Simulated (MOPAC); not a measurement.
## Mg$_{2}$NCl: one setting at a time in MOPAC

Simulated with MOPAC 23.2.5. This is a test of settings. The cell began as a database structure and was relaxed with r2SCAN in plane waves (unnamed code). It may be hypothetical. All runs are without spin polarisation.

It is trigonal, R-3m (No. 166); conventional cell a = 3.293 Å, c = 17.814 Å, 13.94 Å³ an atom. Around Mg lie 3 N at 2.15 Å and 3 Cl at 2.74 Å; around N lie 6 Mg at 2.15 Å; around Cl lie 6 Mg at 2.74 Å.

The base run uses PM7 on a cluster of 108 atoms.

```
PM7 1SCF GRADIENTS AUX(PRECISION=6) THREADS=1
crystal as a cluster of 3x3x1 conventional cells

Mg 0.000000 1 0.000000 1 3.970900 1
Mg -0.000000 1 0.000000 1 13.842984 1
N 0.000000 1 0.000000 1 8.906942 1
Cl 0.000000 1 0.000000 1 0.000000 1
Mg -1.646613 1 2.852017 1 3.970900 1
Mg -1.646613 1 2.852017 1 13.842984 1
N -1.646613 1 2.852017 1 8.906942 1
Cl -1.646613 1 2.852017 1 0.000000 1
Mg -3.293225 1 5.704033 1 3.970900 1
Mg -3.293225 1 5.704033 1 13.842984 1
N -3.293225 1 5.704033 1 8.906942 1
Cl -3.293225 1 5.704033 1 0.000000 1
Mg 3.293225 1 0.000000 1 3.970900 1
Mg 3.293225 1 0.000000 1 13.842984 1
N 3.293225 1 0.000000 1 8.906942 1
Cl 3.293225 1 0.000000 1 0.000000 1
Mg 1.646613 1 2.852017 1 3.970900 1
Mg 1.646613 1 2.852017 1 13.842984 1
N 1.646613 1 2.852017 1 8.906942 1
Cl 1.646613 1 2.852017 1 0.000000 1
Mg 1.646613 1 0.950672 1 9.908862 1
Mg 1.646613 1 0.950672 1 1.967061 1
N 1.646613 1 0.950672 1 14.844904 1
[... 71 lines left out ...]
N 6.586450 1 1.901344 1 2.968981 1
Cl 6.586450 1 1.901344 1 11.875923 1
Mg 4.939838 1 6.654705 1 9.908862 1
Mg 4.939838 1 6.654705 1 1.967061 1
N 4.939838 1 6.654705 1 14.844904 1
Cl 4.939838 1 6.654705 1 5.937962 1
Mg 4.939838 1 4.753361 1 15.846823 1
Mg 4.939838 1 4.753361 1 7.905023 1
N 4.939838 1 4.753361 1 2.968981 1
Cl 4.939838 1 4.753361 1 11.875923 1
Mg 3.293225 1 7.605377 1 15.846823 1
Mg 3.293225 1 7.605377 1 7.905023 1
N 3.293225 1 7.605377 1 2.968981 1
Cl 3.293225 1 7.605377 1 11.875923 1
Tv 9.879675 1 0.000000 1 0.000000 1
Tv -4.939838 1 8.556050 1 0.000000 1
Tv 0.000000 1 0.000000 1 17.813885 1
```

Command: `mopac run.mop`. It took 100 s on 1 thread of Arm Neoverse N1 (shared host), peak memory 0.073 GiB.

It converged with a gap of 3.98 eV. MOPAC's gap is a Hartree-Fock orbital gap, usually far wider than a measured one, and its energy is the heat of formation.

Each further run moved one setting: CUTOFP (reach of the lattice sums in Å); method (Hamiltonian); cluster (size of the cluster in conventional cells). Changes are from the base run, which isn't itself converged in every setting; energies of another Hamiltonian, functional, basis or charge aren't compared.

| setting | how it ended | gap change (eV) | energy change (meV/atom) | time (s) |
| --- | --- | --- | --- | --- |
| CUTOFP = 10 | converged | 0.03 | 9.2 | 92 |
| method = PM6-ORG | converged | -0.97 | – | 97 |
| method = PM3 | converged | 3.00 | – | 11 |
| method = PM8 (poor on purpose) | refused | – | – | 0.06 |
| cluster = 1x1x1 (poor on purpose) | refused | – | – | 0.06 |

With method = PM8 nothing was computed: the Hamiltonian has no parameters for an element here. With cluster = 1x1x1 nothing was computed: the program stopped at its input check.

The end of the log, shortened, for method = PM8:

```
 DATA ARE NOT AVAILABLE FOR ELEMENT NO.  7
 DATA ARE NOT AVAILABLE FOR ELEMENT NO. 12
 DATA ARE NOT AVAILABLE FOR ELEMENT NO. 17
          SOME ELEMENTS HAVE BEEN SPECIFIED FOR WHICH
          NO PARAMETERS ARE AVAILABLE.  CALCULATION STOPPED.
          Parameters for some elements are missing
           Empirical Formula: N27 Mg54 Cl27  =   108 atoms
 *     Error and normal termination messages reported in this calculation     *
 * Parameters for some elements are missing                                   *
 * JOB ENDED NORMALLY                                                         *
 TOTAL JOB TIME:             0.01 SECONDS
 == MOPAC DONE ==
```
